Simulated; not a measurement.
# AuC (doublet): the correlation ladder at distance Au1–C2 = 1.528 Å, def2-SVP, part 2 of 2

Gaussian basis; def2-SVP, core rule «outside noble gas», up to 5 orbitals frozen.

## (7) CCSDT(Q) on UHF

in.yaml

```yaml
crystal:
  periodic: [false, false, false]
  atoms:
    - {symbol: Au, position_ang: [0.000000, 0.000000, 0.000000]}
    - {symbol: C, position_ang: [0.000000, 0.000000, 1.528000]}
basis:
  gaussian: {orbitals: def2-SVP}
magnetization: {spin_polarized: true, initial_magnetization: 1}
correlation: {method: ccsdt_q, electrons: outside_noble_gas}
```

Started as:

```bash
dft run in.yaml --threads 1 --pin off --events-out ev --progress --plain --max-ram 2393MiB
```

Standard output:

```text
Functional definition: HF
  name "HF"
  cite "Fock, Z. Phys. 61, 126 (1930) doi:10.1007/BF01340294"
  parent pbe
  exchange = exact_x
  correlation = 0
840 factors; integrals over basis functions are off by at most 1.4e-7 eV
mean field evaluation 1: about -4688.4951 eV, gradient 8.1e0 eV
mean field evaluation 2: about -4688.6591 eV, gradient 7.9e0 eV
mean field evaluation 4: about -4689.0837 eV, gradient 2.6e0 eV
mean field evaluation 8: about -4689.1355 eV, gradient 1.5e-1 eV
mean field evaluation 16: about -4689.1360 eV, gradient 2.2e-6 eV
mean field evaluation 32: about -4689.1767 eV, gradient 2.9e-6 eV
mean field evaluation 64: about -4689.1360 eV, gradient 2.6e-5 eV
mean field evaluation 96: about -4687.2369 eV, gradient 1.1e1 eV
mean field evaluation 128: about -4687.9147 eV, gradient 2.6e-5 eV
mean field evaluation 160: about -4686.6636 eV, gradient 8.3e0 eV
mean field evaluation 192: about -4687.9144 eV, gradient 1.8e-1 eV
mean field evaluation 224: about -4683.1096 eV, gradient 1.1e1 eV
mean field evaluation 256: about -4688.9584 eV, gradient 1.6e0 eV
mean field evaluation 288: about -4687.9019 eV, gradient 4.9e-1 eV
mean field evaluation 320: about -4689.1767 eV, gradient 5.4e-3 eV
mean field evaluation 352: about -4686.7652 eV, gradient 3.0e0 eV
mean field evaluation 384: about -4686.9357 eV, gradient 5.9e-4 eV
mean field evaluation 416: about -4687.9113 eV, gradient 2.9e-1 eV
mean field evaluation 448: about -4685.9464 eV, gradient 8.5e0 eV
mean field evaluation 480: about -4687.8760 eV, gradient 6.2e-2 eV
mean field evaluation 512: about -4686.8784 eV, gradient 9.8e-3 eV
mean field evaluation 544: about -4686.8548 eV, gradient 1.2e1 eV
mean field evaluation 576: about -4687.8722 eV, gradient 4.3e-1 eV
mean field evaluation 608: about -4687.8942 eV, gradient 4.4e-1 eV
mean field evaluation 640: about -4686.8601 eV, gradient 4.7e-1 eV
mean field evaluation 672: about -4686.8784 eV, gradient 5.6e-4 eV
mean field evaluation 704: about -4684.5601 eV, gradient 2.3e0 eV
mean field evaluation 736: about -4687.3676 eV, gradient 1.2e1 eV
mean field evaluation 768: about -4689.1360 eV, gradient 3.1e-3 eV
mean field evaluation 800: about -4683.7620 eV, gradient 8.1e0 eV
mean field evaluation 832: about -4686.9317 eV, gradient 2.0e-2 eV
mean field evaluation 864: about -4686.2006 eV, gradient 9.8e-2 eV
mean field evaluation 896: about -4687.9143 eV, gradient 8.2e-2 eV
mean field evaluation 928: about -4683.0352 eV, gradient 5.7e0 eV
mean field evaluation 960: about -4684.8554 eV, gradient 5.5e-2 eV
mean field evaluation 992: about -4684.7344 eV, gradient 7.0e-3 eV
mean field evaluation 1024: about -4689.1131 eV, gradient 2.5e-1 eV
mean field evaluation 1056: about -4684.8552 eV, gradient 7.0e-2 eV
mean field evaluation 1088: about -4682.6159 eV, gradient 1.0e1 eV
mean field evaluation 1120: about -4689.1358 eV, gradient 4.1e-2 eV
mean field evaluation 1152: about -4684.6080 eV, gradient 9.3e0 eV
mean field evaluation 1184: about -4687.5754 eV, gradient 2.4e0 eV
mean field evaluation 1216: about -4686.8519 eV, gradient 4.8e-1 eV
mean field evaluation 1248: about -4686.8784 eV, gradient 1.4e-4 eV
mean field evaluation 1280: about -4685.7605 eV, gradient 9.3e0 eV
mean field evaluation 1312: about -4684.7344 eV, gradient 4.0e-3 eV
mean field evaluation 1344: about -4682.2728 eV, gradient 3.3e0 eV
mean field evaluation 1376: about -4683.9109 eV, gradient 1.4e0 eV
mean field evaluation 1408: about -4677.9009 eV, gradient 2.6e1 eV
mean field evaluation 1440: about -4685.7874 eV, gradient 6.9e0 eV
mean field evaluation 1472: about -4683.3492 eV, gradient 5.9e-1 eV
mean field evaluation 1504: about -4689.1360 eV, gradient 5.4e-4 eV
mean field evaluation 1536: about -4684.6862 eV, gradient 4.1e0 eV
mean field evaluation 1568: about -4686.8784 eV, gradient 4.4e-2 eV
mean field evaluation 1600: about -4687.9101 eV, gradient 2.5e-1 eV
mean field evaluation 1632: about -4683.5281 eV, gradient 4.7e-2 eV
mean field evaluation 1664: about -4683.9319 eV, gradient 9.2e-1 eV
mean field evaluation 1696: about -4684.8554 eV, gradient 5.5e-3 eV
mean field evaluation 1728: about -4686.5461 eV, gradient 2.8e0 eV
mean field evaluation 1760: about -4681.5808 eV, gradient 2.2e1 eV
mean field -4689.17667784 eV, -172.3240644724 hartree, gradient 2.9e-6 eV, S^2 1.076647; 20 other end points of the search recorded, 0 dependent functions left out
determinant -4689.17667784 eV, -172.3240644724 hartree, with singles and doubles -4700.02671422 eV, -172.7227959550 hartree
determinant -4687.91471359 eV, -172.2776881418 hartree, with singles and doubles -4698.08764162 eV, -172.6515363512 hartree
determinant -4687.87605897 eV, -172.2762676105 hartree, with singles and doubles -4698.01116499 eV, -172.6487258871 hartree
determinant -4686.93572799 eV, -172.2417110844 hartree, with singles and doubles -4697.65309429 eV, -172.6355670316 hartree
determinant -4686.93166716 eV, -172.2415618519 hartree, with singles and doubles -4697.70807914 eV, -172.6375876876 hartree
determinant -4686.87839114 eV, -172.2396039941 hartree, with singles and doubles -4697.34142394 eV, -172.6241133574 hartree
determinant -4686.20087918 eV, -172.2147058887 hartree, with singles and doubles -4696.02614638 eV, -172.5757777987 hartree
determinant -4689.13600994 eV, -172.3225699547 hartree, with singles and doubles -4700.08489502 eV, -172.7249340599 hartree
5 core orbitals not correlated: weight in the atoms' cores, before any rotation towards them, 0.997 or more for the frozen orbitals, at most 0.002 for the correlated occupied ones
reference -4689.17667784 eV, -172.3240644724 hartree; 8, 7 occupied and 33, 34 virtual orbitals, 840 factors
second order -11.22388931 eV of doubles, -0.00000000 eV of singles
cycle   1  -10.09950457 eV  change     1.1e0 eV  update   1.5e-1
cycle   2  -10.81069751 eV  change   -7.1e-1 eV  update   8.4e-2
cycle   3  -11.17289444 eV  change   -3.6e-1 eV  update   4.8e-2
cycle   4  -11.23223228 eV  change   -5.9e-2 eV  update   3.2e-2
cycle   5  -11.21292603 eV  change    1.9e-2 eV  update   2.3e-2
cycle   6  -11.26699878 eV  change   -5.4e-2 eV  update   1.6e-2
cycle   7  -11.29743713 eV  change   -3.0e-2 eV  update   1.0e-2
cycle   8  -11.30053520 eV  change   -3.1e-3 eV  update   5.6e-3
cycle   9  -11.29652235 eV  change    4.0e-3 eV  update   4.1e-3
cycle  10  -11.29973736 eV  change   -3.2e-3 eV  update   3.1e-3
cycle  11  -11.29784670 eV  change    1.9e-3 eV  update   2.4e-3
cycle  12  -11.30269124 eV  change   -4.8e-3 eV  update   1.6e-3
cycle  13  -11.30256829 eV  change    1.2e-4 eV  update   8.5e-4
cycle  14  -11.30262653 eV  change   -5.8e-5 eV  update   4.3e-4
cycle  15  -11.30289381 eV  change   -2.7e-4 eV  update   2.4e-4
cycle  16  -11.30303802 eV  change   -1.4e-4 eV  update   1.5e-4
cycle  17  -11.30317697 eV  change   -1.4e-4 eV  update   8.2e-5
cycle  18  -11.30320979 eV  change   -3.3e-5 eV  update   4.8e-5
cycle  19  -11.30319508 eV  change    1.5e-5 eV  update   2.5e-5
cycle  20  -11.30318385 eV  change    1.1e-5 eV  update   1.5e-5
cycle  21  -11.30317963 eV  change    4.2e-6 eV  update   8.8e-6
cycle  22  -11.30318810 eV  change   -8.5e-6 eV  update   5.4e-6
cycle  23  -11.30319104 eV  change   -2.9e-6 eV  update   4.0e-6
cycle  24  -11.30319285 eV  change   -1.8e-6 eV  update   2.8e-6
cycle  25  -11.30319007 eV  change    2.8e-6 eV  update   1.9e-6
cycle  26  -11.30319021 eV  change   -1.5e-7 eV  update   1.4e-6
cycle  27  -11.30319075 eV  change   -5.3e-7 eV  update   1.0e-6
cycle  28  -11.30319189 eV  change   -1.1e-6 eV  update   6.3e-7
cycle  29  -11.30319256 eV  change   -6.6e-7 eV  update   3.8e-7
perturbative correction -0.04393391 eV, -0.0016145414 hartree
Total energy: -4700.52380430 eV, -172.7410636787 hartree
```

Wall time 1.9 min (1 thread of Intel Xeon Platinum 8259CL at 2.50GHz, shared host); peak memory 0.7 GiB.

From the report: ⟨S²⟩ of the determinant 1.077 (pure doublet: 0.75); correlation -11.3471 eV; T1 0.073; largest double amplitude 0.08.

## (8) CASSCF and MRCISD+Q, 3 electrons in 3 orbitals

in.yaml

```yaml
crystal:
  periodic: [false, false, false]
  atoms:
    - {symbol: Au, position_ang: [0.000000, 0.000000, 0.000000]}
    - {symbol: C, position_ang: [0.000000, 0.000000, 1.528000]}
basis:
  gaussian: {orbitals: def2-SVP}
magnetization: {spin_polarized: false, initial_magnetization: 1}
correlation: {method: fic_mrcisd_q, electrons: outside_noble_gas, active_space: {window: {electrons: 3, orbitals: 3}}}
```

Launched as before.

Standard output:

```text
Functional definition: HF
  name "HF"
  cite "Fock, Z. Phys. 61, 126 (1930) doi:10.1007/BF01340294"
  parent pbe
  exchange = exact_x
  correlation = 0
474 factors; integrals over basis functions are off by at most 1.1e-3 eV
mean field evaluation 1: about -4688.6495 eV, gradient 9.6e0 eV
mean field evaluation 2: about -4688.6659 eV, gradient 9.6e0 eV
mean field evaluation 4: about -4688.9958 eV, gradient 2.5e0 eV
mean field evaluation 8: about -4689.0236 eV, gradient 1.3e-3 eV
mean field evaluation 16: about -4689.0246 eV, gradient 1.8e-2 eV
mean field evaluation 32: about -4681.8133 eV, gradient 3.7e1 eV
mean field evaluation 64: about -4689.0214 eV, gradient 3.9e-1 eV
mean field -4689.02364821 eV, -172.3184407373 hartree, gradient 5.9e-6 eV, S^2 0.750000; 4 other end points of the search recorded, 0 dependent functions left out
reference -4689.02364821 eV, -172.3184407373 hartree; 13, 12 occupied and 33, 34 virtual orbitals, 474 factors
state -4689.63212531 eV, -172.3408018583 hartree
contracted CI cycle   1: correlation 0.00000000 eV, 0.0000000000 hartree, residual 3.18e1 eV
contracted CI cycle   2: correlation -9.05286901 eV, -0.3326868000 hartree, residual 5.35e0 eV
contracted CI cycle   3: correlation -9.42206751 eV, -0.3462545946 hartree, residual 1.62e0 eV
contracted CI cycle   4: correlation -9.45945367 eV, -0.3476285107 hartree, residual 4.68e-1 eV
contracted CI cycle   5: correlation -9.46305818 eV, -0.3477609736 hartree, residual 1.78e-1 eV
contracted CI cycle   6: correlation -9.46364028 eV, -0.3477823656 hartree, residual 7.14e-2 eV
contracted CI cycle   7: correlation -9.46375207 eV, -0.3477864737 hartree, residual 3.00e-2 eV
contracted CI cycle   8: correlation -9.46376849 eV, -0.3477870771 hartree, residual 1.08e-2 eV
contracted CI cycle   9: correlation -9.46377054 eV, -0.3477871526 hartree, residual 3.87e-3 eV
contracted CI cycle  10: correlation -9.46377079 eV, -0.3477871618 hartree, residual 1.25e-3 eV
state -4689.63212531 eV, -172.3408018583 hartree; corrected -4700.17004672 eV, -172.7280633273 hartree
state -4689.29651761 eV, -172.3284685030 hartree
contracted CI cycle   1: correlation 0.00000000 eV, 0.0000000000 hartree, residual 3.19e1 eV
contracted CI cycle   2: correlation -9.25302604 eV, -0.3400424349 hartree, residual 5.19e0 eV
contracted CI cycle   3: correlation -9.63253503 eV, -0.3539891331 hartree, residual 1.52e0 eV
contracted CI cycle   4: correlation -9.66851719 eV, -0.3553114533 hartree, residual 5.23e-1 eV
contracted CI cycle   5: correlation -9.67329885 eV, -0.3554871758 hartree, residual 2.02e-1 eV
contracted CI cycle   6: correlation -9.67407518 eV, -0.3555157054 hartree, residual 9.03e-2 eV
contracted CI cycle   7: correlation -9.67427028 eV, -0.3555228754 hartree, residual 4.67e-2 eV
contracted CI cycle   8: correlation -9.67431490 eV, -0.3555245151 hartree, residual 2.07e-2 eV
contracted CI cycle   9: correlation -9.67432287 eV, -0.3555248080 hartree, residual 8.20e-3 eV
contracted CI cycle  10: correlation -9.67432401 eV, -0.3555248498 hartree, residual 3.09e-3 eV
contracted CI cycle  11: correlation -9.67432417 eV, -0.3555248557 hartree, residual 1.34e-3 eV
state -4689.29651761 eV, -172.3284685030 hartree; corrected -4700.13246597 eV, -172.7266822601 hartree
state -4689.63212531 eV, -172.3408018583 hartree; corrected -4700.17004672 eV, -172.7280633273 hartree
Total energy: -4700.17004672 eV, -172.7280633273 hartree
```

Run time: 10 s. Hardware: 1 thread of Intel Xeon Platinum 8259CL at 2.50GHz, shared host.

From the report: 5 determinants; active occupations 1.94, 1.00, 0.06.

## (9) CASSCF and NEVPT2, 3 electrons in 3 orbitals

in.yaml: that of step 8 with these lines changed.

```diff
@@ -8,2 +8,2 @@
 magnetization: {spin_polarized: false, initial_magnetization: 1}
-correlation: {method: fic_mrcisd_q, electrons: outside_noble_gas, active_space: {window: {electrons: 3, orbitals: 3}}}
+correlation: {method: sc_nevpt2, electrons: outside_noble_gas, active_space: {window: {electrons: 3, orbitals: 3}}}
```

Same command.

Standard output:

```text
Functional definition: HF
  name "HF"
  cite "Fock, Z. Phys. 61, 126 (1930) doi:10.1007/BF01340294"
  parent pbe
  exchange = exact_x
  correlation = 0
474 factors; integrals over basis functions are off by at most 1.1e-3 eV
mean field evaluation 1: about -4688.6495 eV, gradient 9.6e0 eV
mean field evaluation 2: about -4688.6659 eV, gradient 9.6e0 eV
mean field evaluation 4: about -4688.9958 eV, gradient 2.5e0 eV
mean field evaluation 8: about -4689.0236 eV, gradient 1.3e-3 eV
mean field evaluation 16: about -4689.0246 eV, gradient 1.8e-2 eV
mean field evaluation 32: about -4681.8133 eV, gradient 3.7e1 eV
mean field evaluation 64: about -4689.0214 eV, gradient 3.9e-1 eV
mean field -4689.02364821 eV, -172.3184407373 hartree, gradient 5.9e-6 eV, S^2 0.750000; 4 other end points of the search recorded, 0 dependent functions left out
reference -4689.02364821 eV, -172.3184407373 hartree; 13, 12 occupied and 33, 34 virtual orbitals, 474 factors
state -4689.63212531 eV, -172.3408018583 hartree
state -4689.63212531 eV, -172.3408018583 hartree; corrected -4700.80608025 eV, -172.7514371285 hartree
state -4689.29651761 eV, -172.3284685030 hartree
state -4689.29651761 eV, -172.3284685030 hartree; corrected -4700.65687731 eV, -172.7459540215 hartree
state -4689.63212531 eV, -172.3408018583 hartree; corrected -4700.80608025 eV, -172.7514371285 hartree
Total energy: -4700.80608025 eV, -172.7514371285 hartree
```

Run time: 7 s. Hardware: 1 thread of Intel Xeon Platinum 8259CL at 2.50GHz, shared host.

From the report: 5 determinants; active occupations 1.94, 1.00, 0.06.

## (10) CASSCF and MRCISD+Q, 15 electrons in 10 orbitals

in.yaml

```yaml
crystal:
  periodic: [false, false, false]
  atoms:
    - {symbol: Au, position_ang: [0.000000, 0.000000, 0.000000]}
    - {symbol: C, position_ang: [0.000000, 0.000000, 1.528000]}
basis:
  gaussian: {orbitals: def2-SVP}
magnetization: {spin_polarized: false, initial_magnetization: 1}
correlation: {method: fic_mrcisd_q, electrons: outside_noble_gas, active_space: {window: {electrons: 15, orbitals: 10}, shells: [{species: Au, l: s, shell: 6}, {species: Au, l: d, shell: 5}, {species: C, l: s, shell: 2}, {species: C, l: p, shell: 2}]}}
```

Same command.

Standard output:

```text
Functional definition: HF
  name "HF"
  cite "Fock, Z. Phys. 61, 126 (1930) doi:10.1007/BF01340294"
  parent pbe
  exchange = exact_x
  correlation = 0
840 factors; integrals over basis functions are off by at most 1.4e-7 eV
mean field evaluation 1: about -4688.5029 eV, gradient 9.6e0 eV
mean field evaluation 2: about -4688.6684 eV, gradient 9.4e0 eV
mean field evaluation 4: about -4688.9946 eV, gradient 2.6e0 eV
mean field evaluation 8: about -4689.0237 eV, gradient 1.2e-3 eV
mean field evaluation 16: about -4676.8234 eV, gradient 1.7e1 eV
mean field evaluation 32: about -4689.0236 eV, gradient 1.1e-1 eV
mean field evaluation 64: about -4687.7952 eV, gradient 3.3e0 eV
mean field -4689.02369299 eV, -172.3184423829 hartree, gradient 1.6e-6 eV, S^2 0.750000; 4 other end points of the search recorded, 0 dependent functions left out
reference -4689.02369299 eV, -172.3184423829 hartree; 13, 12 occupied and 33, 34 virtual orbitals, 840 factors
state -4691.06284065 eV, -172.3933796773 hartree
contracted CI cycle   1: correlation 0.00000000 eV, 0.0000000000 hartree, residual 3.02e1 eV
contracted CI cycle   2: correlation -8.17349341 eV, -0.3003703427 hartree, residual 4.51e0 eV
contracted CI cycle   3: correlation -8.42571421 eV, -0.3096392862 hartree, residual 9.90e-1 eV
contracted CI cycle   4: correlation -8.43800723 eV, -0.3100910460 hartree, residual 2.16e-1 eV
contracted CI cycle   5: correlation -8.43863392 eV, -0.3101140767 hartree, residual 5.85e-2 eV
contracted CI cycle   6: correlation -8.43867959 eV, -0.3101157551 hartree, residual 1.43e-2 eV
contracted CI cycle   7: correlation -8.43868233 eV, -0.3101158555 hartree, residual 3.56e-3 eV
contracted CI cycle   8: correlation -8.43868250 eV, -0.3101158620 hartree, residual 8.77e-4 eV
state -4691.06284065 eV, -172.3933796773 hartree; corrected -4700.31274234 eV, -172.7333072947 hartree
Total energy: -4700.31274234 eV, -172.7333072947 hartree
Checks for a lower state left out: starts, orbital_swaps
```

Wall time 14 s (1 thread of Intel Xeon Platinum 8259CL at 2.50GHz, shared host); peak memory 0.57 GiB.

From the report: 1,344 determinants; active occupations 2.00, 2.00, 2.00, 1.99, 1.99, 1.96, 1.95, 1.01, 0.05, 0.05.

## (11) CASSCF and NEVPT2, 15 electrons in 10 orbitals

in.yaml

```yaml
crystal:
  periodic: [false, false, false]
  atoms:
    - {symbol: Au, position_ang: [0.000000, 0.000000, 0.000000]}
    - {symbol: C, position_ang: [0.000000, 0.000000, 1.528000]}
basis:
  gaussian: {orbitals: def2-SVP}
magnetization: {spin_polarized: false, initial_magnetization: 1}
correlation: {method: sc_nevpt2, electrons: outside_noble_gas, active_space: {window: {electrons: 15, orbitals: 10}, shells: [{species: Au, l: s, shell: 6}, {species: Au, l: d, shell: 5}, {species: C, l: s, shell: 2}, {species: C, l: p, shell: 2}]}}
```

The command is unchanged.

Standard output:

```text
Functional definition: HF
  name "HF"
  cite "Fock, Z. Phys. 61, 126 (1930) doi:10.1007/BF01340294"
  parent pbe
  exchange = exact_x
  correlation = 0
840 factors; integrals over basis functions are off by at most 1.4e-7 eV
mean field evaluation 1: about -4688.5029 eV, gradient 9.6e0 eV
mean field evaluation 2: about -4688.6684 eV, gradient 9.4e0 eV
mean field evaluation 4: about -4688.9946 eV, gradient 2.6e0 eV
mean field evaluation 8: about -4689.0237 eV, gradient 1.2e-3 eV
mean field evaluation 16: about -4676.8234 eV, gradient 1.7e1 eV
mean field evaluation 32: about -4689.0236 eV, gradient 1.1e-1 eV
mean field evaluation 64: about -4687.7952 eV, gradient 3.3e0 eV
mean field -4689.02369299 eV, -172.3184423829 hartree, gradient 1.6e-6 eV, S^2 0.750000; 4 other end points of the search recorded, 0 dependent functions left out
reference -4689.02369299 eV, -172.3184423829 hartree; 13, 12 occupied and 33, 34 virtual orbitals, 840 factors
state -4691.06284065 eV, -172.3933796773 hartree
state -4691.06284065 eV, -172.3933796773 hartree; corrected -4699.64621238 eV, -172.7088127704 hartree
Total energy: -4699.64621238 eV, -172.7088127704 hartree
Checks for a lower state left out: starts, orbital_swaps
```

Run time: 7 s. Hardware: 1 thread of Intel Xeon Platinum 8259CL at 2.50GHz, shared host.

From the report: 1,344 determinants; active occupations 2.00, 2.00, 2.00, 1.99, 1.99, 1.96, 1.95, 1.01, 0.05, 0.05.

## (12) How many determinants matter

Natural occupations of the CASSCF valence state about the gap (report; correlated orbitals 4 to 10): 1.986, 1.986, 1.961, 1.947, 1.013, 0.055, 0.053. The count of effectively unpaired electrons, Σ n²(2 − n)², is 1.04; a single determinant of this spin has 1.

## (13) Misses and costs

The yardstick is UCCSDT(Q), where the cluster series has nearly closed. Rows without a time come out of other runs: HF, MP2 and CCSD of CCSD(T), CCSDT of CCSDT(Q), CASSCF and MRCISD of the multireference runs.

Differences are taken before rounding.

```tsv
method	energy from the lowest RHF (kJ/mol)	from UCCSDT(Q) (kJ/mol)	time
RHF	0.0	+1109.6	
UHF	-14.8	+1094.8	
RMP2	-1132.2	-22.6	
UMP2	-1097.7	+11.9	
RCCSD	-1066.6	+43.0	
UCCSD	-1065.7	+43.8	
RCCSD(T)	-1106.6	+3.0	8 s
UCCSD(T)	-1104.4	+5.2	21 s
RCCSDT	-1105.4	+4.2	
UCCSDT	-1105.4	+4.2	
RCCSDT(Q)	-1108.8	+0.8	1.7 min
UCCSDT(Q)	-1109.6	0	1.9 min
CASSCF pair	-58.7	+1050.9	
NEVPT2 pair	-1136.8	-27.2	7 s
MRCISD pair	-971.8	+137.8	
MRCISD+Q pair	-1075.5	+34.1	10 s
CASSCF valence	-196.8	+912.8	
NEVPT2 valence	-1024.9	+84.7	7 s
MRCISD valence	-1011.0	+98.6	
MRCISD+Q valence	-1089.2	+20.4	14 s
```

Among the levels timed on like hardware and quicker than the yardstick, those that no quicker one beats, quickest first: NEVPT2 pair (7 s, -27.2 kJ/mol); RCCSD(T) (8 s, +3.0 kJ/mol); RCCSDT(Q) (1.7 min, +0.8 kJ/mol).

Not comparable, so not listed: CISD (they don't share determinant, frozen orbitals or solution with the rows shown, or repeat one).

## (14) Results

What follows sums up all 2 parts.

| quantity | value |
| --- | --- |
| UCCSDT(Q) below the RHF energy | -11.5002 eV |
| RMP2 from UCCSDT(Q) | -22.6 kJ/mol |
| UMP2 from UCCSDT(Q) | +11.9 kJ/mol |
| RCCSD from UCCSDT(Q) | +43.0 kJ/mol |
| RCCSD(T) from UCCSDT(Q) | +3.0 kJ/mol |
| UCCSD(T) from UCCSDT(Q) | +5.2 kJ/mol |
| RCCSDT(Q) from UCCSDT(Q) | +0.8 kJ/mol |
| NEVPT2 pair from UCCSDT(Q) | -27.2 kJ/mol |
| MRCISD+Q pair from UCCSDT(Q) | +34.1 kJ/mol |
| NEVPT2 valence from UCCSDT(Q) | +84.7 kJ/mol |
| levels within 1 kcal/mol (43 meV) | RCCSD(T), RCCSDT, RCCSDT(Q) |
| T1 diagnostic | 0.029 |
| effectively unpaired electrons | 1.04 |

In words: RCCSD(T) misses by +3.0 kJ/mol, 0.3 % of the correlation energy. CCSD(T) misses by +3.0 kJ/mol on the restricted determinant and by +5.2 kJ/mol on the unrestricted one; the two need not hold the same state or core. One determinant dominates. Of the multireference levels listed MRCISD+Q valence comes nearest in total energy (+20.4 kJ/mol), which doesn't show that its space is the better one. These misses are within one basis, not against nature; the frozen cores of restricted and unrestricted runs differ, which can shift their rows.

RCCSDT(Q) reaches 0.8 kJ/mol from the reference in 1.7 min, where UCCSDT(Q) took 1.9 min; the quickest level in the cost chart, NEVPT2 pair, takes 7 s and misses by 27.2 kJ/mol.
